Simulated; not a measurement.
## Molecular dynamics of Rb8Mg4F15, charge +1

input.yaml

```yaml
crystal:
  lattice:
    - [0.0, 0.0, -14.047102]
    - [-4.12562, 4.12562, 0.0]
    - [4.12562, 4.12562, -14.047102]
  atoms:
    - { symbol: Rb, position: [0.8508287, 0.5, 0.0] }
    - { symbol: Rb, position: [0.1491713, 0.5, 0.0] }
    - { symbol: Mg, position: [0.5, 0.5, 0.0] }
    - { symbol: F, position: [0.25, 0.75, 0.25] }
    - { symbol: F, position: [0.6450169, 0.5, 0.0] }
    - { symbol: F, position: [0.3549831, 0.5, 0.0] }
    - { symbol: Rb, position: [0.8508287, 0.5, 0.5] }
    - { symbol: Rb, position: [0.1491713, 0.5, 0.5] }
    - { symbol: Mg, position: [0.5, 0.5, 0.5] }
    - { symbol: F, position: [0.25, 0.25, 0.75] }
    - { symbol: F, position: [0.25, 0.75, 0.75] }
    - { symbol: F, position: [0.6450169, 0.5, 0.5] }
    - { symbol: F, position: [0.3549831, 0.5, 0.5] }
    - { symbol: Rb, position: [0.3508287, 0.0, 0.0] }
    - { symbol: Rb, position: [0.6491713, 0.0, 0.0] }
    - { symbol: Mg, position: [0.0, 0.0, 0.0] }
    - { symbol: F, position: [0.75, 0.75, 0.25] }
    - { symbol: F, position: [0.75, 0.25, 0.25] }
    - { symbol: F, position: [0.1450169, 0.0, 0.0] }
    - { symbol: F, position: [0.8549831, 0.0, 0.0] }
    - { symbol: Rb, position: [0.3508287, 0.0, 0.5] }
    - { symbol: Rb, position: [0.6491713, 0.0, 0.5] }
    - { symbol: Mg, position: [0.0, 0.0, 0.5] }
    - { symbol: F, position: [0.75, 0.75, 0.75] }
    - { symbol: F, position: [0.75, 0.25, 0.75] }
    - { symbol: F, position: [0.1450169, 0.0, 0.5] }
    - { symbol: F, position: [0.8549831, 0.0, 0.5] }
total_charge: 1
basis:
  ecutwfc: 420.0
kpoints:
  mp_grid: { grid: [2, 2, 2] }
hamiltonian:
  xc: lda
scf:
  occupations: { method: fermi_dirac, width: 0.05 }
  lower_state_search: "off"
md:
  timestep: 2
  n_steps: 270
  ensemble: nvt_langevin
  temperature: 1200.0
  initial_velocities: maxwell_boltzmann
  seed: 427059
  friction: 0.05
```

Launched with:

```bash
$ dft run input.yaml --threads 4 --pin off --max-ram 10240MiB --backend cpu --events-out ev --progress --plain --runs-dir out
```

It starts from an unrelaxed structure (largest force component 2.51 eV/Å).

Output, in part (step lines):

```
md step     0: t =     0.00 fs  T =  1155.6 K  F+E_penalty+E_count = -44924.13937703 eV  E_kin = 4.032912 eV  (10 SCF iters)
md step     1: t =     2.00 fs  T =  1387.7 K  F+E_penalty+E_count = -44924.12071754 eV  E_kin = 4.842982 eV  (8 SCF iters)
md step     2: t =     4.00 fs  T =  1441.4 K  F+E_penalty+E_count = -44924.10339515 eV  E_kin = 5.030390 eV  (8 SCF iters)
md step     3: t =     6.00 fs  T =  1466.4 K  F+E_penalty+E_count = -44924.07977911 eV  E_kin = 5.117598 eV  (8 SCF iters)
md step     4: t =     8.00 fs  T =  1281.5 K  F+E_penalty+E_count = -44924.01141614 eV  E_kin = 4.472412 eV  (8 SCF iters)
md step     5: t =    10.00 fs  T =  1339.3 K  F+E_penalty+E_count = -44923.87443105 eV  E_kin = 4.674222 eV  (7 SCF iters)
md step     6: t =    12.00 fs  T =  1324.6 K  F+E_penalty+E_count = -44923.65530158 eV  E_kin = 4.622983 eV  (7 SCF iters)
md step     7: t =    14.00 fs  T =  1220.6 K  F+E_penalty+E_count = -44923.38778044 eV  E_kin = 4.259765 eV  (8 SCF iters)
[... lines left out ...]
md step   270: t =   540.00 fs  T =  1114.6 K  F+E_penalty+E_count = -44922.37466162 eV  E_kin = 3.889903 eV  (8 SCF iters)
```

The steps, from the saved trajectory:

```csv
time (fs),T (K),potential energy less start (eV)
0,1156,0.000
18,1192,1.251
36,1342,1.911
54,1446,1.718
72,1091,1.981
90,734,2.112
108,1050,1.999
126,1148,2.191
144,1224,2.507
162,1398,2.315
180,918,2.520
198,1101,1.731
216,1167,2.481
234,1254,1.899
252,1111,2.043
270,1004,2.565
288,1161,2.666
306,1387,2.425
324,1385,2.503
342,1442,2.114
360,1008,1.475
378,1285,1.458
396,1396,1.297
414,1255,1.370
432,1105,2.157
450,1169,1.777
468,1072,1.408
486,1136,1.636
504,1292,1.608
522,1158,1.997
540,1115,1.765
```

All steps were run. A run of 0.54 ps of so small a system gives no equilibrium averages. Limits of this set-up: coarse k mesh, no spin, though dangling bonds at a vacancy may carry it, a small cell, in which the defect meets its images, a typed lattice constant that wasn't relaxed here, charged cell in a uniform background, uncorrected.

Mean squared displacements from the first frame to the last, about the centre of mass: Rb 0.19 Å², Mg 0.08 Å², F 0.18 Å².

Last frame:

```xyz
27
Lattice="0.0000 0.0000 -14.0471 -4.1256 4.1256 0.0000 4.1256 4.1256 -14.0471" Properties=species:S:1:pos:R:3
Rb -1.868 1.979 -11.944
Rb -2.120 1.729 -2.093
Mg -2.142 2.447 -6.895
F -2.378 4.316 -6.753
F -1.555 2.580 -8.806
F -1.408 2.232 -5.140
Rb 0.674 4.083 -18.778
Rb 0.076 4.319 -9.468
Mg 0.246 4.015 -14.082
F 2.333 4.252 -14.164
F 0.517 6.087 -14.031
F 0.066 4.070 -15.915
F 0.237 3.954 -12.198
Rb 0.180 0.354 -4.413
Rb -0.006 -0.094 -8.936
Mg 0.363 -0.100 0.053
F -1.833 4.041 -13.916
F 0.133 2.014 -14.373
F 0.314 -0.517 -1.819
F 0.274 0.550 -11.895
Rb 2.445 1.631 -12.216
Rb 2.599 1.958 -15.789
Mg 2.268 2.163 -6.921
F -0.013 5.832 -20.841
F 2.166 4.369 -20.941
F 2.385 2.138 -8.898
F 1.844 2.069 -19.117
```

Run time: 23 min on 4 threads of AMD EPYC 9R14 (Zen 4), with other jobs on the host, peak memory 1.8 GiB.
